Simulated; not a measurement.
HfB:

```
Hf B
1.0
     0.00000    2.31000    2.31000
     2.31000    0.00000    2.31000
     2.31000    2.31000    0.00000
Hf B
1 1
Direct
  0.50000 0.50000 0.50000
  0.00000 0.00000 0.00000
```

Program: an electronic-structure code. Alike in all runs: potentials or basis built-in PAW; cell as given; cutoff (eV) 420.

Q: Order these runs on this cell by their pressure, lowest first.
A. level RPBE; spin off; k mesh 10 × 10 × 10; smearing fermi-dirac 0.05 eV; points for each segment of the path 14
B. level PBE; spin off; k mesh 10 × 10 × 10; smearing gaussian 0.017 eV
C. level PBEsol; spin SOC, no magnetisation; k mesh 7 × 7 × 7; smearing fermi-dirac 0.05 eV; points for each segment of the path 14
D. level BLYP; spin off; k mesh 10 × 10 × 10; smearing fermi-dirac 0.05 eV; points for each segment of the path 14

A: C (22.2 GPa), B (29.3 GPa), A (33.5 GPa), D (36.4 GPa).

Caveats: the pressure on the cell as given is tens of GPa (some runs); the PAW data sets come from PBE, with cores solved anew for the run's functional, which leaves a small shift of forces and pressure (some runs); so large a pressure means that the cell lies far from this level's equilibrium, or that cutoff or potentials fall short (some runs).

Wall times with 2 atoms in the input: PBE single point, 0.54 s; RPBE band structure, 1.1 s; BLYP band structure, 1.3 s; PBEsol band structure with spin-orbit coupling, 6.8 s. They ran on 2 threads of Intel Xeon 6975P-C (Granite Rapids). Each time covers all that its run computed. The hosts were shared, so the times are rough. The program was a development build.
